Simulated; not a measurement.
**Se: a listed cell, distorted in several ways**

A set of self-consistent runs on Se under moves of single atoms, further strains and shifts, distortions that keep the symmetry, other functionals, to map its energy surface near the listed cell.

Program: an electronic-structure code. Level of theory: DFT PBE, scalar-relativistic, plane waves, PAW. These are calculated values, not measurements.

## Step 1: The starting structure

The structure is cubic, space group Fd-3m (No. 227). The conventional cell has a = 6.251 Å, b = 6.251 Å, c = 6.251 Å, α = 90.00°, β = 90.00°, γ = 90.00°. Around Se (site symmetry -43m) lie 4 Se at 2.71 Å.

Structure file:

```xyz
2
Lattice="0.0000 3.1256 3.1256 3.1256 0.0000 3.1256 3.1256 3.1256 0.0000" Properties=species:S:1:pos:R:3 pbc="T T T"
Se    3.1256    3.1256    3.1256
Se    4.6883    4.6883    4.6883
```

The structure comes from the Materials Project (structure only).

## Step 2: One atom moved

What differs from the listed cell: atom 1 (Se) moved by 0.09 Å.

Contents of input.yaml:

```yaml
crystal:
  lattice:
    - [0.0, 3.12556657, 3.12556657]
    - [3.12556657, 0.0, 3.12556657]
    - [3.12556657, 3.12556657, 0.0]
  atoms:
    - { symbol: Se, position: [0.4800260213, 0.5022683887, 0.5204346951] }
    - { symbol: Se, position: [0.75, 0.75, 0.75] }
basis:
  ecutwfc: 420
kpoints:
  mp_grid: { grid: [10, 10, 10] }
hamiltonian:
  xc: pbe
scf:
  occupations: { method: gaussian, width: 0.1 }
output:
  forces: true
  stress: true
  eigenvalues: true
```

Launch:

```console
$ dft run input.yaml --threads 1 --pin off --max-ram 1331MiB --backend cpu --events-out ev --progress --plain --runs-dir out
```

The program printed (excerpt; [...] marks lines left out):

```text
Warning: RAYON_NUM_THREADS=1 ignored (pool sized by the plan → 1); use --threads N
[...]
Pseudopotentials: kind: paw
Pseudopotential: Se, paw, valence charge 16, recommended cutoff 420 eV (normal), Se.paw
Functional definition: PBE
[...]
Crystal: 2 atoms, lattice volume = 61.068 Å³
Basis set: ecut = 420 eV, 1243 PW (Γ), exchange–correlation on 60×60×60 points (8 copies of the dense FFT grid, shifted against one another)
Bands: 20, of which v1, the nominal top of the filled ones, is band 16 counted from 1 (15 counted from 0)
Symmetry: 2 space group operations
Space group: P-1 (ITA 2), of the structure as read, at distance tolerance 3.9e-5 Å
k-points: 504 of 1000
[...]
SCF iter   1: F=—  HF=-10937.167821 eV  |F-HF|=—  |Δ(HF+E_count)|=         —  Δρ=1.38e-3  dr2=1.16e-3  ethr=1.77e-3  ⟨swp⟩=5.3  Hψ=45989  notcnv=0
[...]
SCF iter   6: F=-10937.167726 eV  HF=-10937.167726 eV  |F-HF|=3.87e-10  |Δ(HF+E_count)|=   2.26e-8  Δρ=2.17e-6  dr2=2.72e-9  ethr=3.13e-10  ⟨swp⟩=4.7  Hψ=41062  notcnv=0
[...]
SCF converged after 6 iterations
Free energy (F): -10937.167726 eV
[...]
E sigma→0 (E₀):  -10937.163245 eV
Entropy (-TS):   -0.008962 eV (-4.481 meV/atom)
Fermi energy:    6.067664 eV
[...]
--- Forces (eV/Å), atoms counted from 1 ---
  atom   1  Se     0.58821571    -0.11828054    -0.45811897
  atom   2  Se    -0.58821571     0.11828054     0.45811897
[...]
--- Stress (GPa, compression-positive) ---
        1.555521       1.423977       0.142176
        1.423977       1.549761      -1.818930
        0.142176      -1.818930       1.559447
  P = ⅓ Tr σ = 1.5549 GPa (15.549 kbar)
--- Band table (eV; the first three rows and the last of 504) ---
  k-point 0: bands = ["-42.5011", "-42.4883", "-42.4831", "-42.4799", "-42.4580", "-42.4541", "-42.4328", "-42.4288", "-42.4265", "-42.4172", "-9.3946", "-4.0319", "2.2088", "2.5934", "2.9882", "5.0358", "5.2964", "5.6004", "10.5082", "13.7700"]
[...]
```

Wall time 24 s (1 thread of an x86-64 CPU, shared host); peak memory 0.75 GiB.

## Step 3: A distortion that keeps the symmetry

What differs from the listed cell: strain xx, yy, zz, yz, xz, xy = +2.9, +2.9, +2.9, +0.0, +0.0, +0.0 %.

Contents of input.yaml:

```yaml
crystal:
  lattice:
    - [0.0, 3.2162705119, 3.2162705119]
    - [3.2162705119, 0.0, 3.2162705119]
    - [3.2162705119, 3.2162705119, 0.0]
  atoms:
    - { symbol: Se, position: [0.5, 0.5, 0.5] }
    - { symbol: Se, position: [0.75, 0.75, 0.75] }
basis:
  ecutwfc: 420
kpoints:
  mp_grid: { grid: [12, 12, 12] }
hamiltonian:
  xc: pbe
scf:
  occupations: { method: gaussian, width: 0.1 }
output:
  forces: true
  stress: true
  eigenvalues: true
  populations: true
```

Launch:

```console
$ dft run input.yaml --threads 1 --pin off --max-ram 1331MiB --backend cpu --events-out ev --progress --plain --runs-dir out
```

The program printed (excerpt; [...] marks lines left out):

```text
Warning: RAYON_NUM_THREADS=1 ignored (pool sized by the plan → 1); use --threads N
[...]
[... 3 set-up lines as earlier in the session ...]
[...]
Crystal: 2 atoms, lattice volume = 66.541 Å³
Basis set: ecut = 420 eV, 1291 PW (Γ), exchange–correlation on 64×64×64 points (8 copies of the dense FFT grid, shifted against one another)
Bands: 20, of which v1, the nominal top of the filled ones, is band 16 counted from 1 (15 counted from 0)
Symmetry: 48 space group operations
Space group: Fd-3m (ITA 227), of the structure as read, at distance tolerance 4.1e-5 Å
k-points: 72 of 1728
[...]
SCF iter   1: F=—  HF=-10937.129078 eV  |F-HF|=—  |Δ(HF+E_count)|=         —  Δρ=1.08e-3  dr2=6.61e-4  ethr=1.77e-3  ⟨swp⟩=5.2  Hψ=6379  notcnv=0
[...]
SCF iter   6: F=-10937.129312 eV  HF=-10937.129312 eV  |F-HF|=5.46e-11  |Δ(HF+E_count)|=   1.12e-8  Δρ=3.66e-7  dr2=8.80e-11  ethr=3.96e-11  ⟨swp⟩=1.6  Hψ=4621  notcnv=0
[...]
SCF converged after 6 iterations
Free energy (F): -10937.129312 eV
[...]
E sigma→0 (E₀):  -10937.125150 eV
Entropy (-TS):   -0.008325 eV (-4.163 meV/atom)
Fermi energy:    5.052557 eV
[...]
--- Forces (eV/Å), atoms counted from 1 ---
  atom   1  Se    -0.00000000    -0.00000000    -0.00000000
  atom   2  Se    -0.00000000    -0.00000000    -0.00000000
[...]
--- Stress (GPa, compression-positive) ---
       -1.645419       0.000000       0.000000
       -0.000000      -1.645419       0.000000
        0.000000       0.000000      -1.645419
  P = ⅓ Tr σ = -1.6454 GPa (-16.454 kbar)
--- Band table (eV; the first three rows and the last of 72) ---
  k-point 0: bands = ["-43.3874", "-43.3874", "-43.3874", "-43.3836", "-43.3836", "-43.3739", "-43.3739", "-43.3711", "-43.3711", "-43.3711", "-9.8687", "-5.3181", "1.8448", "1.8448", "1.8448", "4.3832", "4.3832", "4.3832", "9.4966", "12.8170"]
[...]
--- Löwdin populations: 2 sites ---
  site symbol       q [e]
     0     Se     15.9680
     1     Se     15.9680
  spilling = 0.001999 (of n_electrons = 32.000000)
```

Wall time 4.6 s (1 thread of an x86-64 CPU, shared host); peak memory 0.42 GiB.

Per atom:

```csv
atom,Löwdin electrons
Se1,15.97
Se2,15.97
```

## Step 4: A distortion that keeps the symmetry

Against the listed cell: strain xx, yy, zz, yz, xz, xy = -2.8, -2.8, -2.8, +0.0, +0.0, +0.0 %.

input.yaml: that of step 3 with these lines changed.

```diff
@@ -2,5 +2,5 @@
   lattice:
-    - [0.0, 3.2162705119, 3.2162705119]
-    - [3.2162705119, 0.0, 3.2162705119]
-    - [3.2162705119, 3.2162705119, 0.0]
+    - [0.0, 3.0365816898, 3.0365816898]
+    - [3.0365816898, 0.0, 3.0365816898]
+    - [3.0365816898, 3.0365816898, 0.0]
   atoms:
@@ -20,2 +20 @@
   eigenvalues: true
-  populations: true
```

Launch:

```console
$ dft run input.yaml --threads 1 --pin off --max-ram 1331MiB --backend cpu --events-out ev --progress --plain --runs-dir out
```

The program printed (excerpt; [...] marks lines left out):

```text
Warning: RAYON_NUM_THREADS=1 ignored (pool sized by the plan → 1); use --threads N
[...]
[... 3 set-up lines as earlier in the session ...]
[...]
Crystal: 2 atoms, lattice volume = 56.000 Å³
Basis set: ecut = 420 eV, 1067 PW (Γ), exchange–correlation on 60×60×60 points (8 copies of the dense FFT grid, shifted against one another)
Bands: 20, of which v1, the nominal top of the filled ones, is band 16 counted from 1 (15 counted from 0)
[... 1 set-up line as earlier in the session ...]
Space group: Fd-3m (ITA 227), of the structure as read, at distance tolerance 3.8e-5 Å
k-points: 72 of 1728
[...]
SCF iter   1: F=—  HF=-10937.012630 eV  |F-HF|=—  |Δ(HF+E_count)|=         —  Δρ=1.37e-3  dr2=8.26e-4  ethr=1.77e-3  ⟨swp⟩=5.3  Hψ=6566  notcnv=0
[...]
SCF iter   6: F=-10937.012305 eV  HF=-10937.012305 eV  |F-HF|=7.28e-12  |Δ(HF+E_count)|=   7.19e-9  Δρ=3.99e-7  dr2=7.87e-11  ethr=3.13e-11  ⟨swp⟩=2.4  Hψ=4742  notcnv=0
[...]
SCF converged after 6 iterations
Free energy (F): -10937.012305 eV
[...]
E sigma→0 (E₀):  -10937.008109 eV
Entropy (-TS):   -0.008392 eV (-4.196 meV/atom)
Fermi energy:    7.254621 eV
[...]
--- Forces (eV/Å), atoms counted from 1 ---
  atom   1  Se     0.00000000     0.00000000    -0.00000000
  atom   2  Se     0.00000000     0.00000000     0.00000000
[...]
--- Stress (GPa, compression-positive) ---
        6.330479       0.000000      -0.000000
       -0.000000       6.330479      -0.000000
       -0.000000       0.000000       6.330479
  P = ⅓ Tr σ = 6.3305 GPa (63.305 kbar)
--- Band table (eV; the first three rows and the last of 72) ---
  k-point 0: bands = ["-41.4718", "-41.4718", "-41.4718", "-41.4641", "-41.4641", "-41.4448", "-41.4448", "-41.4412", "-41.4412", "-41.4412", "-8.8716", "-2.6214", "3.4109", "3.4109", "3.4109", "6.3167", "6.3167", "6.3167", "11.6188", "14.8044"]
[...]
```

Run time: 2.9 s. Hardware: 1 thread of an x86-64 CPU, shared host; peak memory 0.42 GiB.

## Step 5: A distortion that keeps the symmetry

The change: strain xx, yy, zz, yz, xz, xy = -0.5, -0.5, -0.5, +0.0, +0.0, +0.0 %.

input.yaml: that of step 4 with these lines changed.

```diff
@@ -2,5 +2,5 @@
   lattice:
-    - [0.0, 3.0365816898, 3.0365816898]
-    - [3.0365816898, 0.0, 3.0365816898]
-    - [3.0365816898, 3.0365816898, 0.0]
+    - [0.0, 3.1112202194, 3.1112202194]
+    - [3.1112202194, 0.0, 3.1112202194]
+    - [3.1112202194, 3.1112202194, 0.0]
   atoms:
@@ -20 +20,2 @@
   eigenvalues: true
+  populations: true
```

Launch:

```console
$ dft run input.yaml --threads 1 --pin off --max-ram 1331MiB --backend cpu --events-out ev --progress --plain --runs-dir out
```

The program printed (excerpt; [...] marks lines left out):

```text
Warning: RAYON_NUM_THREADS=1 ignored (pool sized by the plan → 1); use --threads N
[...]
[... 3 set-up lines as earlier in the session ...]
[...]
Crystal: 2 atoms, lattice volume = 60.231 Å³
Basis set: ecut = 420 eV, 1243 PW (Γ), exchange–correlation on 60×60×60 points (8 copies of the dense FFT grid, shifted against one another)
Bands: 20, of which v1, the nominal top of the filled ones, is band 16 counted from 1 (15 counted from 0)
[... 1 set-up line as earlier in the session ...]
Space group: Fd-3m (ITA 227), of the structure as read, at distance tolerance 3.9e-5 Å
k-points: 72 of 1728
[...]
SCF iter   1: F=—  HF=-10937.123347 eV  |F-HF|=—  |Δ(HF+E_count)|=         —  Δρ=1.26e-3  dr2=8.12e-4  ethr=1.77e-3  ⟨swp⟩=5.3  Hψ=6535  notcnv=0
[...]
SCF iter   6: F=-10937.123200 eV  HF=-10937.123200 eV  |F-HF|=6.18e-11  |Δ(HF+E_count)|=   1.80e-8  Δρ=4.43e-7  dr2=1.55e-10  ethr=5.10e-11  ⟨swp⟩=2.0  Hψ=4524  notcnv=0
[...]
SCF converged after 6 iterations
Free energy (F): -10937.123200 eV
[...]
E sigma→0 (E₀):  -10937.119305 eV
Entropy (-TS):   -0.007790 eV (-3.895 meV/atom)
Fermi energy:    6.289230 eV
[...]
--- Forces (eV/Å), atoms counted from 1 ---
  atom   1  Se     0.00000000    -0.00000000     0.00000000
  atom   2  Se     0.00000000    -0.00000000    -0.00000000
[...]
--- Stress (GPa, compression-positive) ---
        2.293210      -0.000000       0.000000
       -0.000000       2.293210      -0.000000
       -0.000000       0.000000       2.293210
  P = ⅓ Tr σ = 2.2932 GPa (22.932 kbar)
--- Band table (eV; the first three rows and the last of 72) ---
  k-point 0: bands = ["-42.3136", "-42.3136", "-42.3136", "-42.3077", "-42.3077", "-42.2933", "-42.2933", "-42.2900", "-42.2900", "-42.2900", "-9.3037", "-3.8222", "2.7175", "2.7175", "2.7175", "5.4680", "5.4680", "5.4680", "10.6815", "13.9273"]
[...]
--- Löwdin populations: 2 sites ---
  site symbol       q [e]
     0     Se     15.9587
     1     Se     15.9587
  spilling = 0.002580 (of n_electrons = 32.000000)
```

Wall time 4 s (1 thread of an x86-64 CPU, shared host); peak memory 0.41 GiB.

Site by site:

```csv
atom,Löwdin electrons
Se1,15.96
Se2,15.96
```

[end of part 1 of 2]
